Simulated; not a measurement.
# C₃H₆Si: reading failed and doubtful runs

4 inputs were typed for C₃H₆Si. Each is run as it stands; the log then has to tell whether the result can be used.

The runs use an electronic-structure code, Gaussian basis; the settings change from run to run.

### 1 The geometry

An earlier PBE0-D4 in a triple-zeta def2 set relaxation fixed the geometry.

SMILES `C#CC[SiH3]`, 10 atoms, charge 0, spin multiplicity 1.

Atoms are counted from 1 here; the program's logs count them from 0.

Bond lengths: C1–C2 1.201 Å, C1–H5 1.064 Å, C2–C3 1.445 Å, C3–Si4 1.893 Å, C3–H6 1.095 Å, C3–H7 1.095 Å, Si4–H8 1.484 Å, Si4–H9 1.484 Å, Si4–H10 1.488 Å. Angles: C2–C1–H5 179.2°, C1–C2–C3 177.4°, C2–C3–Si4 110.9°, C2–C3–H6 110.7°, C2–C3–H7 110.7°, Si4–C3–H6 108.8°, Si4–C3–H7 108.8°, H6–C3–H7 107.0°, C3–Si4–H8 109.7°, C3–Si4–H9 109.7°, C3–Si4–H10 109.1°, H8–Si4–H9 109.7°, H8–Si4–H10 109.3°, H9–Si4–H10 109.3°.

### 2 Attempt 1

Input file in.yaml:

```yaml
crystal:
  periodic: [false, false, false]
  atoms:
    - {symbol: C, position_ang: [-1.355635, 1.267517, -1.466003]}
    - {symbol: C, position_ang: [-0.378055, 0.864990, -0.895475]}
    - {symbol: C, position_ang: [0.759295, 0.338127, -0.176362]}
    - {symbol: Si, position_ang: [0.228112, -1.034459, 1.013580]}
    - {symbol: H, position_ang: [-2.212501, 1.634106, -1.979293]}
    - {symbol: H, position_ang: [1.502294, -0.066537, -0.871385]}
    - {symbol: H, position_ang: [1.254200, 1.128931, 0.396837]}
    - {symbol: H, position_ang: [-0.400329, -2.141636, 0.251115]}
    - {symbol: H, position_ang: [-0.740733, -0.494312, 1.999338]}
    - {symbol: H, position_ang: [1.426352, -1.547825, 1.730647]}
basis:
  gaussian: {orbitals: def2-TZVP}
total_charge: 1
magnetization: {spin_polarized: true, initial_magnetization: 1}
hamiltonian: {xc: {name: HF}}
correlation: {method: ccsd, electrons: all, diis_vectors: 2}
accuracy: high
```

Run with:

```bash
$ dft run in.yaml --threads 2 --pin off --events-out ev --progress --plain --max-ram 4352MiB
```

Log:

```text
Functional definition: HF
  name "HF"
  cite "Fock, Z. Phys. 61, 126 (1930) doi:10.1007/BF01340294"
  parent pbe
  exchange = exact_x
  correlation = 0
2975 factors; integrals over basis functions are off by at most 5.0e-9 eV
mean field evaluation 1: about -11032.2397 eV, gradient 3.0e1 eV
mean field evaluation 2: about -11032.2528 eV, gradient 3.0e1 eV
mean field evaluation 4: about -11038.9554 eV, gradient 4.6e0 eV
mean field evaluation 8: about -11039.5953 eV, gradient 3.6e-1 eV
mean field evaluation 16: about -11039.6010 eV, gradient 4.3e-7 eV
mean field evaluation 32: about -11039.6010 eV, gradient 2.1e-2 eV
mean field evaluation 64: about -11039.6010 eV, gradient 6.1e-8 eV
mean field evaluation 96: about -11039.3075 eV, gradient 1.2e0 eV
mean field evaluation 128: about -11037.4803 eV, gradient 5.7e0 eV
mean field evaluation 160: about -11035.9101 eV, gradient 5.5e-3 eV
mean field evaluation 192: about -11037.7750 eV, gradient 1.4e1 eV
mean field evaluation 224: about -11035.9075 eV, gradient 3.7e-1 eV
mean field evaluation 256: about -11035.0528 eV, gradient 9.3e0 eV
mean field -11039.60102148 eV, -405.6978546291 hartree, gradient 2.2e-8 eV, S^2 0.763054; 8 other end points of the search recorded, 0 dependent functions left out
determinant -11039.60102148 eV, -405.6978546291 hartree, with singles and doubles -11059.97350203 eV, -406.4465294804 hartree
determinant -11039.33568124 eV, -405.6881035552 hartree, with singles and doubles -11059.53826017 eV, -406.4305346369 hartree
determinant -11036.39673880 eV, -405.5800994125 hartree, with singles and doubles -11057.44260806 eV, -406.3535208423 hartree
Error: with the amplitudes of the determinants from which it chooses its reference, the run needs 6.26 GiB of memory, and 4.25 GiB are given
refused for memory
```

Wall time 75 s (2 threads of AMD EPYC 9R14, shared host); peak memory 1.8 GiB.

**Diagnosis.** The program declined to go on. The line that matters: «with the amplitudes of the determinants from which it chooses its reference, the run needs 6.26 GiB of memory, and 4.25 GiB are given» The memory limit is under what the program plans for this job. It asks for 6.26 GiB, and 4.25 GiB are there. The input also asks for charge 1 and multiplicity 2, not those of the species named; set them back first.

### 3 Attempt 2

Input file in.yaml:

```yaml
crystal:
  periodic: [false, false, false]
  atoms:
    - {symbol: C, position_ang: [-2.982398, 2.788537, -3.225206]}
    - {symbol: C, position_ang: [-0.831720, 1.902978, -1.970045]}
    - {symbol: C, position_ang: [1.670450, 0.743880, -0.387996]}
    - {symbol: Si, position_ang: [0.501847, -2.275811, 2.229875]}
    - {symbol: H, position_ang: [-4.867502, 3.595032, -4.354445]}
    - {symbol: H, position_ang: [3.305047, -0.146381, -1.917047]}
    - {symbol: H, position_ang: [2.759240, 2.483647, 0.873042]}
    - {symbol: H, position_ang: [-0.880724, -4.711599, 0.552453]}
    - {symbol: H, position_ang: [-1.629613, -1.087487, 4.398544]}
    - {symbol: H, position_ang: [3.137975, -3.405216, 3.807422]}
basis:
  gaussian: {orbitals: aug-cc-pVTZ, nuclear_model: gaussian, point_charges: [{charge: 0.50, position_ang: [5.061, 0.756, -0.150]}]}
hamiltonian: {xc: {name: revPBE}, pseudopotentials: {relativity: none}}
```

The command is unchanged.

Log (excerpt; [...] marks lines left out):

```text
Functional definition: revPBE
  name "revPBE"
  cite "Zhang & Yang, Phys. Rev. Lett. 80, 890 (1998) doi:10.1103/PhysRevLett.80.890"
  cite "Perdew, Burke & Ernzerhof, Phys. Rev. Lett. 77, 3865 (1996) doi:10.1103/PhysRevLett.77.3865"
[...]
1309 factors; their error is unknown
[...]
mean field -11044.06029137 eV, -405.8617297748 hartree, gradient 3.2e-6 eV, S^2 0.000000; 10 other end points of the search recorded, 0 dependent functions left out
reference -11044.06049824 eV, -405.8617373771 hartree; 19, 19 occupied and 307, 307 virtual orbitals, 1309 factors
Total energy: -11044.06049824 eV, -405.8617373771 hartree
```

Wall time 42 s (2 threads of AMD EPYC 9R14, shared host); peak memory 0.94 GiB.

What is wrong: The run converged, but a converged run isn't a right one. The geometry is stretched to more than twice its size. The shortest distance is 2.34 Å (C1–H5), against 1.06 Å in the relaxed molecule. Its energy is no property of the relaxed molecule. Cure: use the relaxed coordinates, and remove the point charge.

### 4 Attempt 3

Input file in.yaml:

```yaml
crystal:
  periodic: [false, false, false]
  atoms:
    - {symbol: C, position_ang: [-1.366268, 1.271119, -1.454402]}
    - {symbol: C, position_ang: [-0.346372, 0.813312, -0.898666]}
    - {symbol: C, position_ang: [0.743694, 0.352255, -0.194247]}
    - {symbol: Si, position_ang: [0.195596, -1.046883, 1.032326]}
    - {symbol: H, position_ang: [-2.208758, 1.655598, -1.975631]}
    - {symbol: H, position_ang: [1.474942, -0.052752, -0.890270]}
    - {symbol: Xx, position_ang: [1.281346, 1.131901, 0.392147]}
    - {symbol: H, position_ang: [-0.412108, -2.167782, 0.246589]}
    - {symbol: H, position_ang: [-0.745638, -0.501163, 1.984390]}
    - {symbol: H, position_ang: [1.419261, -1.515524, 1.744316]}
basis:
  gaussian: {orbitals: x2c-TZVPPall}
total_charge: -1
magnetization: {spin_polarized: true, initial_magnetization: 1}
hamiltonian: {xc: {name: SPW92}}
```

Same command.

Log:

```text
Error: YAML parse error: error: line 10 column 16: `Xx` is not an element symbol (H … Og, case-exact)
  --> <input>:10:16
   |
 8 |     - {symbol: H, position_ang: [-2.208758, 1.655598, -1.975631]}
 9 |     - {symbol: H, position_ang: [1.474942, -0.052752, -0.890270]}
10 |     - {symbol: Xx, position_ang: [1.281346, 1.131901, 0.392147]}
   |                ^ `Xx` is not an element symbol (H … Og, case-exact)
11 |     - {symbol: H, position_ang: [-0.412108, -2.167782, 0.246589]}
12 |     - {symbol: H, position_ang: [-0.745638, -0.501163, 1.984390]}
   |
```

Run time: 0.05 s. Hardware: 2 threads of AMD EPYC 9R14, shared host.

**Diagnosis.** The program refused the input. An element symbol is wrong. It also asks for charge -1 and multiplicity 2, another species or state than the molecule above. Its coordinates are also moved off the relaxed structure. Fix: correct the symbol, and set charge and spin to those of the species named.

### 5 Attempt 4

Input file in.yaml:

```yaml
crystal:
  periodic: [false, false, false]
  atoms:
    - {symbol: C, position_ang: [-0.813381, 0.760510, -0.879602]}
    - {symbol: C, position_ang: [-0.226833, 0.518994, -0.537285]}
    - {symbol: C, position_ang: [0.531507, 0.202876, -0.123453]}
    - {symbol: Si, position_ang: [0.136867, -0.620676, 0.709506]}
    - {symbol: H, position_ang: [-1.548751, 1.143874, -1.385505]}
    - {symbol: H, position_ang: [1.051606, -0.039922, -0.522831]}
    - {symbol: H, position_ang: [0.877940, 0.790251, 0.277786]}
    - {symbol: H, position_ang: [-0.240198, -1.499145, 0.175781]}
    - {symbol: H, position_ang: [-0.518513, -0.296587, 1.199603]}
    - {symbol: H, position_ang: [0.855811, -1.083478, 1.038388]}
basis:
  gaussian: {orbitals: cc-pVDZ}
hamiltonian: {xc: {name: r2SCAN0}}
output: {forces: true}
```

The command is unchanged.

Log (excerpt; [...] marks lines left out):

```text
Functional definition: r2SCAN0
  name "r2SCAN0"
  cite "Bursch, Neugebauer, Ehlert & Grimme, J. Chem. Phys. 156, 134105 (2022) doi:10.1063/5.0086040"
  cite "Furness, Kaplan, Ning, Perdew & Sun, J. Phys. Chem. Lett. 11, 8208 (2020) doi:10.1021/acs.jpclett.0c02405"
  cite "Furness, Kaplan, Ning, Perdew & Sun, J. Phys. Chem. Lett. 11, 9248 (2020) doi:10.1021/acs.jpclett.0c03077"
  parent r2scan
[...]
836 factors; integrals over basis functions are off by at most 5.2e-4 eV
[...]
a density is far from that of the atoms, so the factors are made again for it
887 factors; integrals over basis functions are off by at most 4.9e-4 eV
[...]
mean field -10984.33896037 eV, -403.6670113413 hartree, gradient 7.6e-6 eV, S^2 0.000000; 0 other end points of the search recorded, 0 dependent functions left out
[...]
Atom 0 at    -0.813381     0.760510    -0.879602 Å, force  -198.216838    81.798100  -115.143592 eV/Å
Atom 1 at    -0.226833     0.518994    -0.537285 Å, force   121.820429   -48.230263    69.685494 eV/Å
Atom 2 at     0.531507     0.202876    -0.123453 Å, force    51.043754     4.996746    19.384614 eV/Å
Atom 3 at     0.136867    -0.620676     0.709506 Å, force    -5.890980   -23.904575     2.496631 eV/Å
Atom 4 at    -1.548751     1.143874    -1.385505 Å, force    -3.630184     1.495514    -2.133718 eV/Å
Atom 5 at     1.051606    -0.039922    -0.522831 Å, force    34.128014   -16.214125   -26.302156 eV/Å
Atom 6 at     0.877940     0.790251     0.277786 Å, force    11.902201    18.115188    12.901379 eV/Å
Atom 7 at    -0.240198    -1.499145     0.175781 Å, force    -7.332159   -14.720010    -8.967557 eV/Å
Atom 8 at    -0.518513    -0.296587     1.199603 Å, force   -37.689140    18.299449    29.971359 eV/Å
Atom 9 at     0.855811    -1.083478     1.038388 Å, force    33.864904   -21.636024    18.107544 eV/Å
Dipole moment:     0.250887     0.293769    -0.052130 e Å
```

Run time: 3.2 s. Hardware: 2 threads of AMD EPYC 9R14, shared host.

Diagnosis: The run converged, but a converged run isn't a right one. The geometry is squeezed well below its size. The shortest distance is 0.70 Å (C3–H6), against 1.06 Å in the relaxed molecule. Its energy is no property of the relaxed molecule. Cure: use the relaxed coordinates.

### 6 How the tries ended

```csv
attempt,level,ended,cause,time
1,CCSD/def2-TZVP,refused,the memory limit is under what the program plans for this job,75 s
2,revPBE/aug-cc-pVTZ,converged,the geometry is stretched to more than twice its size,42 s
3,SPW92/x2c-TZVPPall,refused,an element symbol is wrong,0.05 s
4,r2SCAN0/cc-pVDZ,converged,the geometry is squeezed well below its size,3.2 s
```

In words: 2 refused, 2 converged. The dangerous case is the input that converges on a wrong geometry, charge, spin, basis or grid: often only a look at the input shows it.
